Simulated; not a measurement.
# WS2: As on a W site, part 2 of 3

What does As on a W site do to the electrons of WS2 (P6_3/mmc host)? The defect is relaxed in a supercell and its densities are compared with the perfect crystal's.

DFT PBE, scalar-relativistic, plane waves, PAW. The steps go on from the part before.

## 4. The neutral defect

The COD entry's cell or inner coordinates are ideal or old and differ from later refinements, so a difference from it is no clean test against experiment.

File input.yaml:

```yaml
crystal:
  lattice:
    - [9.54, 0.0, 0.0]
    - [-4.77, 8.261882, 0.0]
    - [0.0, 0.0, 12.5]
  atoms:
    - { symbol: As, position: [0.1108992871, 0.2224431181, 0.2499212092], spin: 0.2 }
    - { symbol: W, position: [0.1133751121, 0.5630097379, 0.2499465549] }
    - { symbol: W, position: [0.1134396131, 0.8839019876, 0.2499509797] }
    - { symbol: W, position: [0.4494057136, 0.2199307421, 0.2499432119] }
    - { symbol: W, position: [0.4493914543, 0.5630161848, 0.2499370045] }
    - { symbol: W, position: [0.4443734385, 0.8889095674, 0.2499399518] }
    - { symbol: W, position: [0.7703036055, 0.2199772446, 0.2499354187] }
    - { symbol: W, position: [0.7776906351, 0.5556189666, 0.2499484811] }
    - { symbol: W, position: [0.7701647391, 0.8838572346, 0.2499320139] }
    - { symbol: W, position: [0.2220681692, 0.1111167731, 0.7498961313] }
    - { symbol: W, position: [0.2220794944, 0.4446112339, 0.7499075817] }
    - { symbol: W, position: [0.2219777286, 0.7778134002, 0.7498965547] }
    - { symbol: W, position: [0.5553741469, 0.1112138767, 0.7498941324] }
    - { symbol: W, position: [0.5551855555, 0.4444210432, 0.7499036599] }
    - { symbol: W, position: [0.5553732576, 0.7778163487, 0.7499015227] }
    - { symbol: W, position: [0.88858191, 0.1111180969, 0.7499066768] }
    - { symbol: W, position: [0.8887704184, 0.4444184988, 0.7499003297] }
    - { symbol: W, position: [0.888768459, 0.7780140434, 0.7499024821] }
    - { symbol: S, position: [0.1109091074, 0.2222875026, 0.6244736806] }
    - { symbol: S, position: [0.1109617424, 0.5555895381, 0.6244104965] }
    - { symbol: S, position: [0.1109446899, 0.8890034687, 0.624404278] }
    - { symbol: S, position: [0.4441771368, 0.2222415134, 0.6244045416] }
    - { symbol: S, position: [0.4441812052, 0.5555989694, 0.624407854] }
    - { symbol: S, position: [0.4442419221, 0.8889418599, 0.6245201978] }
    - { symbol: S, position: [0.7775957498, 0.222231093, 0.6244091638] }
    - { symbol: S, position: [0.7775760964, 0.5556232949, 0.6245304331] }
    - { symbol: S, position: [0.7775844135, 0.8890129491, 0.6244066163] }
    - { symbol: S, position: [0.2270428472, 0.1062302001, 0.1264644346], spin: 0.2 }
    - { symbol: S, position: [0.227052905, 0.4543298925, 0.1264414647], spin: 0.2 }
    - { symbol: S, position: [0.2247229365, 0.779104878, 0.1224271808] }
    - { symbol: S, position: [0.5541847999, 0.1085972041, 0.1224475721] }
    - { symbol: S, position: [0.5547051666, 0.4441059286, 0.1252839418] }
    - { symbol: S, position: [0.5541205504, 0.7790599936, 0.1223889133] }
    - { symbol: S, position: [0.8788628854, 0.1061683723, 0.1264367045], spin: 0.2 }
    - { symbol: S, position: [0.8892067045, 0.4441238743, 0.1252715011] }
    - { symbol: S, position: [0.8892163573, 0.7786648413, 0.1253076851] }
    - { symbol: S, position: [0.1109192167, 0.2222799306, 0.8753339739] }
    - { symbol: S, position: [0.1109577908, 0.5556021832, 0.8753935803] }
    - { symbol: S, position: [0.110955006, 0.889008638, 0.8753892012] }
    - { symbol: S, position: [0.4441749364, 0.2222295599, 0.8753895364] }
    - { symbol: S, position: [0.4441894057, 0.5556055101, 0.8753981356] }
    - { symbol: S, position: [0.4442405833, 0.8889520619, 0.8752707515] }
    - { symbol: S, position: [0.7775837901, 0.2222349802, 0.8753935735] }
    - { symbol: S, position: [0.7775816978, 0.5556221049, 0.8752763676] }
    - { symbol: S, position: [0.7775836113, 0.8890071288, 0.8753982812] }
    - { symbol: S, position: [0.2270382628, 0.1062443889, 0.3733944571], spin: 0.2 }
    - { symbol: S, position: [0.2270733646, 0.4543234901, 0.3734291397], spin: 0.2 }
    - { symbol: S, position: [0.2247360512, 0.7791068206, 0.3774689081] }
    - { symbol: S, position: [0.5541979569, 0.1085952583, 0.3774348224] }
    - { symbol: S, position: [0.5547144438, 0.4441147468, 0.3746097211] }
    - { symbol: S, position: [0.5541304742, 0.7790705988, 0.3774819167] }
    - { symbol: S, position: [0.8788835073, 0.1061676613, 0.3734164021], spin: 0.2 }
    - { symbol: S, position: [0.8891918411, 0.4441282062, 0.3746153341] }
    - { symbol: S, position: [0.8891907511, 0.7786527334, 0.3745827833] }
magnetization:
  spin_polarized: true
basis:
  ecutwfc: 420
  fft_grid_basis: typed
kpoints:
  mp_grid: { grid: [3, 3, 1] }
hamiltonian:
  xc: pbe
  pseudopotentials: { kind: paw }
scf:
  occupations: { method: gaussian, width: 0.05 }
output:
  forces: true
  stress: false
  eigenvalues: true
  bader: true
  write_density: true
  volumetric_format: npy
  populations: true
```

Run with:

```console
dft run input.yaml --threads 8 --pin off --max-ram 16384MiB --backend cpu --events-out ev --progress --plain --runs-dir out
```

Standard output:

```text
Warning: RAYON_NUM_THREADS=8 ignored (pool sized by the plan → 8); use --threads N
Engine: dft, aarch64-unknown-linux-gnu
Pseudopotentials: kind: paw
Pseudopotential: As, paw, valence charge 15, recommended cutoff 420 eV (normal), As.paw
Pseudopotential: W, paw, valence charge 14, recommended cutoff 420 eV (normal), W.paw
Pseudopotential: S, paw, valence charge 6, recommended cutoff 420 eV (normal), S.paw
Functional definition: PBE
  parameter kappa = 0.804
  parameter beta = 0.06672455060314922
  exchange = pbe_x(kappa = kappa, mu = beta*pi^2/3)
  correlation = pbe_c(beta = beta)
Crystal: 54 atoms, lattice volume = 985.229 Å³
Basis set: ecut = 420 eV, 19181 PW (Γ), exchange–correlation on 128×128×180 points (8 copies of the dense FFT grid, shifted against one another)
Bands: 290, of which v1, the nominal top of the filled ones, is band 235 counted from 1 (234 counted from 0)
Symmetry: 1 space group operations
Space group: P1 (ITA 1), of the structure as read, at distance tolerance 1.0e-4 Å
Magnetic group: BNS 1.1 (UNI 1), of the structure as read, at distance tolerance 1.0e-4 Å
k-points: 5 of 9 (time reversal used)
Non-local potential: As, projectors of the file, l = 0: 2, l = 1: 2, l = 2: 3, l = 3: 1
Non-local potential: W, projectors of the file, l = 0: 3, l = 1: 2, l = 2: 2, l = 3: 1
Non-local potential: S, projectors of the file, l = 0: 2, l = 1: 2, l = 2: 2
PAW form: soft (Blöchl's): semilocal exchange-correlation on the pseudo side does not see the compensation charge
PAW one-centre angular grid: As, 590 points (default); XC on 64 Gauss nodes
PAW one-centre angular grid: W, 590 points (default); XC on 64 Gauss nodes
PAW one-centre angular grid: S, 110 points (default); XC on 64 Gauss nodes
Starting moments: Σ|m| = 1.4 μB on 7 of 54 sites
Initial wavefunctions: pseudopotential atomic-orbital guess
Functional: x = pbe(κ = 0.804, μ = 0.2195149727645171), c = pbe(β = 0.06672455060314922)
SCF iter   1: F=—  HF=-213914.307555 eV  |F-HF|=—  |Δ(HF+E_count)|=         —  Δρ=2.28e-2 (↑2.26e-2 ↓2.28e-2)  dr2=2.35e1  dr2_m=4.11e-2  M=0.173 μB ∫|m|=0.208 μB  β_m=0.30  ethr=3.10e-3  ⟨swp⟩=6.0  Hψ=12178  notcnv=0  defer=4
Mixer restart at iter 1: flushing history
preconditioner: auto → Kerker (q_TF=auto, 2.411 Å⁻¹)  [metal: Δε(μ)=0.022 eV  Ē_g=8.681 eV  σ=0.050 eV  W_gap=0.24  n_scr=236 (ndim 8)  ℏωp=21.3 eV  f_vac=0.005  D(μ)=14.32/eV (n_scr^D=72)]
spin=Collinear: Kerker preconditioning applied to the charge; magnetization (m = ρ↑ − ρ↓) channel mixes plain (no charge-response kernel on spin).
SCF iter   2: F=—  HF=-213912.389401 eV  |F-HF|=—  |Δ(HF+E_count)|=    1.92e0  Δρ=1.61e-2 (↑1.59e-2 ↓1.61e-2)  dr2=1.24e1  dr2_m=2.15e-2  M=0.132 μB ∫|m|=0.157 μB  β_m=0.60  ethr=3.10e-3  ⟨swp⟩=2.0  Hψ=3390  notcnv=0  defer=504
[... 13 lines left out ...]
SCF iter  16: F=—  HF=-213910.917093 eV  |F-HF|=—  |Δ(HF+E_count)|=   1.97e-8  Δρ=1.53e-6 (↑1.53e-6 ↓1.30e-6)  dr2=2.54e-7  dr2_m=8.59e-10  M=-0.001 μB ∫|m|=0.001 μB  β_m=0.92  ethr=1.18e-10  ⟨swp⟩=2.0  Hψ=4566  notcnv=0  defer=504
SCF iter  17: F=—  HF=-213910.917093 eV  |F-HF|=—  |Δ(HF+E_count)|=  8.15e-10  Δρ=6.85e-7 (↑6.85e-7 ↓5.97e-7)  dr2=7.61e-8  dr2_m=5.82e-10  M=-0.001 μB ∫|m|=0.001 μB  β_m=0.96  ethr=2.13e-11  ⟨swp⟩=9.9  Hψ=13832  notcnv=0
SCF iter  18: F=-213910.917093 eV  HF=-213910.917093 eV  |F-HF|=1.25e-8  |Δ(HF+E_count)|=   5.73e-9  Δρ=5.11e-7 (↑4.22e-7 ↓5.11e-7)  dr2=1.73e-8  dr2_m=2.68e-10  M=-0.000 μB ∫|m|=0.000 μB  ethr=1.62e-11  ⟨swp⟩=3.0  Hψ=6952  notcnv=0
SCF 1 converged in 18 iterations: F = -213910.917093 eV  dr2 = 1.73e-8
WARN: the starting moments were not kept: the SCF closed with an absolute magnetisation of 4.1e-4 μB, where they sum to 1.4 μB in size (7 sites). That is at most 0.1 of that sum. Measured as dr2_m measures the in/out step, that magnetisation stands 4.4e-9 eV from none, at or under the dr2_threshold of 1.0e-7 eV: it is no larger than a step whose dr2_m would equal this threshold. The system may hold no moment; this SCF shows only that its start led to no more than that. To try another start: raise the starting moments (crystal.atoms[].spin, magnetization.per_species, magnetization.initial_magnetization, or on a non-collinear deck that types none of these the spinor_matrix: blocks that start its atoms; where the total moment is fixed, keep their sum and leave initial_magnetization as it is; typed ones take the place of any that the run laid by itself, positive ones on a crystal's lanthanoids without a Hubbard term where scf.initial_density.shell_occupations: [] is typed) or, if the notice of its spin-set hold's release reads "site moments contracting" or "site moments show no strong build", lengthen the hold (scf.mixing.spin_hold: { on: { confirm: 4 } }). Each may lead to a state that holds a moment. A second SCF, from the converged charge density, with the starting moments and any scf.initial_density.shell_occupations laid on it anew, would have followed, and was not run: the deck does not ask for one (magnetization.retry_lost_moments is false, the default). To let it run, set magnetization.retry_lost_moments: true and run the deck again, where that key's refused combinations let it; where memory then withholds it, that run's warning says so.
SCF converged after 18 iterations
Magnetization: -0.0004 μB (234.4998 up, 234.5002 down)
Absolute magnetization: 0.0004 μB (∫|ρ↑−ρ↓|, with the PAW one-centre terms)
Spin contamination: 0.0000 ħ² per cell (⟨S²⟩ above its minimum at these occupations)
Per-site moments (μB) at R_I (Å): [(-1.941919254982806e-6, 1.0148470132666971), (-2.653644493866763e-5, 0.9873569917842688), (-2.762607699879528e-5, 0.9873318865557392), (-2.6975347504126544e-5, 0.9873187768356451), (-2.667204270145624e-5, 0.9873247559816994), (-2.6438918563123048e-6, 0.9962801709035232), (-2.6671715169816484e-5, 0.9873099828949993), (-9.316240817834604e-6, 0.9953056094018263), (-2.7506125129096765e-5, 0.9873035529407733), (-5.543323961233155e-7, 0.9958276425015761), (-5.585276451674761e-7, 0.9958126080877022), (-1.6221547316510678e-6, 0.9958332602750963), (-1.6424973422605878e-6, 0.9958386539074359), (-8.374396744766279e-7, 0.9960222806076284), (-1.6107642544263685e-6, 0.9958309739111364), (-5.590676371379755e-7, 0.9958220654910868), (-8.345547998740646e-7, 0.9960263364970333), (-8.390945198735889e-7, 0.996012351009497), (-3.378491148785786e-7, 0.9961682994523674), (-1.6303548837952516e-7, 0.9958126080877022), (-1.6122825817770667e-7, 0.9958397382580392), (-1.603842389849574e-7, 0.9958276425015761), (-1.6372069306246319e-7, 0.9958361030098033), (-2.803707121730201e-7, 0.9958415458236074), (-1.6056768974745676e-7, 0.9958220654910868), (-2.900847584923453e-7, 0.9961576346678812), (-1.623816294646755e-7, 0.9958460955904369), (-3.1039567003682157e-6, 0.9897595350821708), (-3.3330032754327655e-6, 0.9898180473508295), (-1.0326197586397515e-6, 0.9873318865557392), (-1.0706080367151701e-6, 0.9873099828949993), (-2.154870403409989e-6, 0.9953407365603592), (-1.0269712977455381e-6, 0.9873051250857486), (-3.1719233527056747e-6, 0.989744762725013), (-2.1715700711236893e-6, 0.9954490155117565), (-2.103872012614388e-6, 0.9954188545241033), (-3.370856438636483e-7, 0.9961739940223987), (-1.6297919864087394e-7, 0.9958184521919449), (-1.6133440988868945e-7, 0.995830415591879), (-1.5948745114726464e-7, 0.9958280137814006), (-1.626675529930837e-7, 0.9958266071052662), (-2.797004669665351e-7, 0.9958309739111364), (-1.605165680643706e-7, 0.9958275439320841), (-2.8981217502368826e-7, 0.996166866016488), (-1.6190452064250294e-7, 0.9958328427719182), (-3.110186336611051e-6, 0.9896532694875817), (-3.341015124290479e-6, 0.9897527322962398), (-1.034879489642599e-6, 0.9873405103720378), (-1.0717845906754762e-6, 0.9873166561894047), (-2.1540627613587025e-6, 0.9953056094018263), (-1.0273815504170624e-6, 0.9873035529407733), (-3.176668901156127e-6, 0.9897058757813118), (-2.1702540876880053e-6, 0.9953653457799472), (-2.1037843585497836e-6, 0.9953657273067572)]
Free energy (F): -213910.917093 eV
Harris-Foulkes:  -213910.917093 eV  (|F-HF|=1.25e-8)
Internal energy: -213910.898513 eV  (E = F + TS)
E sigma→0 (E₀):  -213910.907803 eV
Entropy (-TS):   -0.018580 eV (-0.344 meV/atom)
Fermi energy:    10.942470 eV
--- Per-component energies (eV) ---
  E_band       = -3593.769393
  E_kinetic    = 11649.034181
  E_local      = -33591.004040  (includes V_loc(G=0)·N_el)
  E_nonlocal   = 363.788279
  E_hartree    = 13685.460689
  E_xc         = -8132.145777
  E_vxc        = -7312.475190  (∫ρ·V_xc dr)
  E_paw        = -169008.750958  (= ΣΔE_a)
  E_vpaw       = -2074.032149  (= ΣTr[D̂ρ^β])
  E_aug_tail   = -0.001010  (compensation charges beyond the density's cutoff)
  E_ewald      = -28877.279878
  E_smearing   = -0.018580  (= −TS)
  E_closure    = -0.000000  (closes the sum)
  Σ components = -213910.917093   (vs F -213910.917093, Δ=0.00e0)
--- Forces (eV/Å), atoms counted from 1 ---
  atom   1  As     0.00390343    -0.00329477    -0.00061578
  atom   2  W      0.00511763     0.00261886     0.00011352
  atom   3  W      0.00661518     0.00440284    -0.00150358
  atom   4  W     -0.00136325    -0.01075539    -0.00030218
  atom   5  W     -0.00314558     0.00271841     0.00059035
  atom   6  W     -0.00454698     0.00115907     0.00000368
  atom   7  W      0.00208023    -0.01196561     0.00095859
  atom   8  W      0.00178912     0.00340096    -0.00246127
  atom   9  W     -0.00400090     0.00428119     0.00059392
  atom  10  W      0.00086345    -0.00020220     0.00031476
  atom  11  W      0.00005175    -0.00034749    -0.00053747
  atom  12  W      0.00057929     0.00066725    -0.00001608
  atom  13  W     -0.00021016    -0.00128175     0.00040581
  atom  14  W      0.00003865     0.00009314    -0.00039811
  atom  15  W     -0.00087196     0.00053414    -0.00027435
  atom  16  W      0.00007095    -0.00004357    -0.00034634
  atom  17  W      0.00032770     0.00039922     0.00025752
  atom  18  W      0.00050752    -0.00087781    -0.00038728
  atom  19  S     -0.00008657    -0.00030471     0.00110690
  atom  20  S     -0.00062600     0.00023276     0.00044450
  atom  21  S      0.00044165     0.00054208     0.00072712
  atom  22  S      0.00028730    -0.00030126     0.00066281
  atom  23  S     -0.00002585    -0.00017310     0.00123747
  atom  24  S     -0.00022600     0.00044359     0.00143374
  atom  25  S     -0.00002729     0.00042225     0.00039952
  atom  26  S      0.00040458    -0.00041906     0.00030672
  atom  27  S      0.00057600     0.00045683     0.00124305
  atom  28  S      0.00511314    -0.00295760    -0.00579034
  atom  29  S      0.00045127     0.00777911    -0.00775144
  atom  30  S      0.00112327     0.00078349    -0.00056299
  atom  31  S     -0.00008675    -0.00166436    -0.00258232
  atom  32  S     -0.00358632    -0.00111566     0.00193955
  atom  33  S     -0.00175408     0.00248943     0.00015726
  atom  34  S     -0.00430436    -0.00218889    -0.00736015
  atom  35  S     -0.00017331     0.00054607     0.00223617
  atom  36  S      0.00018808     0.00056000     0.00119542
  atom  37  S     -0.00078816    -0.00010840    -0.00081021
  atom  38  S     -0.00002275    -0.00019303    -0.00031524
  atom  39  S      0.00013767     0.00031673    -0.00003187
  atom  40  S      0.00010838     0.00009748    -0.00019792
  atom  41  S     -0.00023537    -0.00040089    -0.00033699
  atom  42  S      0.00006309    -0.00006566    -0.00050189
  atom  43  S      0.00047841     0.00002875    -0.00046965
  atom  44  S     -0.00004807    -0.00033174    -0.00034865
  atom  45  S      0.00026660     0.00058508    -0.00044283
  atom  46  S      0.00469102    -0.00260552     0.00871866
  atom  47  S     -0.00127329     0.00718627     0.00822528
  atom  48  S      0.00068521     0.00071905    -0.00037131
  atom  49  S     -0.00087814    -0.00132465     0.00171724
  atom  50  S     -0.00504823    -0.00188499    -0.00352448
  atom  51  S     -0.00136290     0.00163973    -0.00046759
  atom  52  S     -0.00530584    -0.00172379     0.00794904
  atom  53  S      0.00216484    -0.00105084    -0.00235966
  atom  54  S      0.00087258     0.00247748    -0.00187003
  max |Σ_I F_I| component: 1.49e-6 eV/Å
--- Band table (eV; the first three rows and the last of 10) ---
[... 4 lines left out ...]
--- Löwdin populations: 54 sites ---
  site symbol       q [e]    m [muB]
     0     As     14.4854     0.0000
     1      W     13.5179    -0.0000
     2      W     13.5172    -0.0000
     3      W     13.5175    -0.0000
     4      W     13.5178    -0.0000
     5      W     13.5486    -0.0000
     6      W     13.5179    -0.0000
     7      W     13.5337    -0.0000
     8      W     13.5174    -0.0000
     9      W     13.5292    -0.0000
    10      W     13.5292    -0.0000
    11      W     13.5302    -0.0000
    12      W     13.5302    -0.0000
    13      W     13.5285    -0.0000
    14      W     13.5302    -0.0000
    15      W     13.5292    -0.0000
    16      W     13.5284    -0.0000
    17      W     13.5285    -0.0000
    18      S      6.1118    -0.0000
    19      S      6.1134    -0.0000
    20      S      6.1133    -0.0000
    21      S      6.1133    -0.0000
    22      S      6.1134    -0.0000
    23      S      6.1142    -0.0000
    24      S      6.1133    -0.0000
    25      S      6.1149    -0.0000
    26      S      6.1134    -0.0000
    27      S      6.1566    -0.0000
    28      S      6.1556    -0.0000
    29      S      6.0980    -0.0000
    30      S      6.0979    -0.0000
    31      S      6.1266    -0.0000
    32      S      6.0979    -0.0000
    33      S      6.1559    -0.0000
    34      S      6.1266    -0.0000
    35      S      6.1268    -0.0000
    36      S      6.1118    -0.0000
    37      S      6.1134    -0.0000
    38      S      6.1133    -0.0000
    39      S      6.1133    -0.0000
    40      S      6.1134    -0.0000
    41      S      6.1142    -0.0000
    42      S      6.1133    -0.0000
    43      S      6.1149    -0.0000
    44      S      6.1134    -0.0000
    45      S      6.1565    -0.0000
    46      S      6.1556    -0.0000
    47      S      6.0980    -0.0000
    48      S      6.0980    -0.0000
    49      S      6.1266    -0.0000
    50      S      6.0979    -0.0000
    51      S      6.1559    -0.0000
    52      S      6.1266    -0.0000
    53      S      6.1268    -0.0000
  spilling = 0.009035 (of n_electrons = 469.000000)
--- Bader charges: 54 sites ---
  site symbol  charge [e]  shift [e]    m [muB]
     0     As      0.9144     0.0041     0.0000
     1      W      1.4009     0.0049    -0.0001
     2      W      1.4018     0.0049    -0.0001
     3      W      1.4016     0.0049    -0.0001
     4      W      1.4011     0.0049    -0.0001
     5      W      1.3420     0.0049     0.0000
     6      W      1.4011     0.0049    -0.0001
     7      W      1.3742     0.0049     0.0000
     8      W      1.4015     0.0049    -0.0001
     9      W      1.3790     0.0049     0.0000
    10      W      1.3789     0.0049     0.0000
    11      W      1.3777     0.0049     0.0000
    12      W      1.3777     0.0049     0.0000
    13      W      1.3791     0.0049     0.0000
    14      W      1.3777     0.0049     0.0000
    15      W      1.3789     0.0049     0.0000
    16      W      1.3791     0.0049     0.0000
    17      W      1.3792     0.0049     0.0000
    18      S     -0.6833     0.0024     0.0000
    19      S     -0.6858     0.0024     0.0000
    20      S     -0.6858     0.0024     0.0000
    21      S     -0.6858     0.0024     0.0000
    22      S     -0.6858     0.0024     0.0000
    23      S     -0.6870     0.0024     0.0000
    24      S     -0.6858     0.0024     0.0000
    25      S     -0.6865     0.0024     0.0000
    26      S     -0.6858     0.0024     0.0000
    27      S     -0.6377     0.0023     0.0000
    28      S     -0.6375     0.0023     0.0000
    29      S     -0.6791     0.0025     0.0000
    30      S     -0.6791     0.0025     0.0000
    31      S     -0.7005     0.0023     0.0000
    32      S     -0.6790     0.0025     0.0000
    33      S     -0.6376     0.0023     0.0000
    34      S     -0.7005     0.0023     0.0000
    35      S     -0.7005     0.0023     0.0000
    36      S     -0.6833     0.0024     0.0000
    37      S     -0.6858     0.0024     0.0000
    38      S     -0.6857     0.0024     0.0000
    39      S     -0.6857     0.0024     0.0000
    40      S     -0.6858     0.0024     0.0000
    41      S     -0.6870     0.0024     0.0000
    42      S     -0.6858     0.0024     0.0000
    43      S     -0.6864     0.0024     0.0000
    44      S     -0.6858     0.0024     0.0000
    45      S     -0.6378     0.0023     0.0000
    46      S     -0.6376     0.0023     0.0000
    47      S     -0.6791     0.0025     0.0000
    48      S     -0.6790     0.0025     0.0000
    49      S     -0.7004     0.0023     0.0000
    50      S     -0.6790     0.0025     0.0000
    51      S     -0.6376     0.0023     0.0000
    52      S     -0.7005     0.0023     0.0000
    53      S     -0.7005     0.0023     0.0000
  estimated error of the sums over rays = 4.5e-4 e
```

It took 3.7 min on 8 threads of Arm Neoverse V2, shared host; peak memory 9.9 GiB.

Density of the defect cell less that of the perfect one in a lattice plane of the grid's cell (edges 9.54 and 12.50 Å, at 0.220 of the third edge), which holds As and W and S.

Values in e/Å³, 12 rows by 10 columns:
```
 0.00  0.00  0.00  0.00  0.00  0.00  0.00  0.01  0.00  0.00
 0.00  0.00 -0.01  0.00  0.00 -0.01  0.00  0.00  0.00  0.00
 0.00  0.00  0.00  0.00  0.00  0.00  0.00  0.00  0.00  0.00
 0.00  0.00 -0.01  0.00 -0.01 -0.01  0.00  0.00  0.00  0.00
 0.00  0.00  0.00  0.00  0.01  0.00  0.00  0.01  0.00  0.00
 0.00  0.00  0.00  0.00  0.00  0.00  0.00  0.00  0.00  0.00
-0.06 -0.03 -0.05 -0.03  0.00  0.00 -0.01  0.00  0.00 -0.02
-0.10 -0.22 -0.10 -0.03 -0.03  0.02 -0.02  0.01 -0.04 -0.01
-0.16 20.62 -0.57 -0.05 -0.27  0.51  0.04  0.62  0.18 -0.08
-0.10 -0.22 -0.10 -0.03 -0.03  0.02 -0.02  0.01 -0.03 -0.01
-0.06 -0.03 -0.05 -0.03  0.00  0.00  0.00  0.00  0.00 -0.02
 0.00  0.00  0.00  0.00  0.00  0.00  0.00  0.00  0.00  0.00
```
Columns run along the first of these edges and rows up along the second, over one cell in 10 and 12 even steps from the bottom left corner. Atoms in the plane (fractional): As at (0.11, 0.25), W at (0.45, 0.25), W at (0.77, 0.25), S at (0.11, 0.62), S at (0.44, 0.62), S at (0.78, 0.62), S at (0.11, 0.88), S at (0.44, 0.88), S at (0.78, 0.88).

(Part 2 of 3 ends here.)
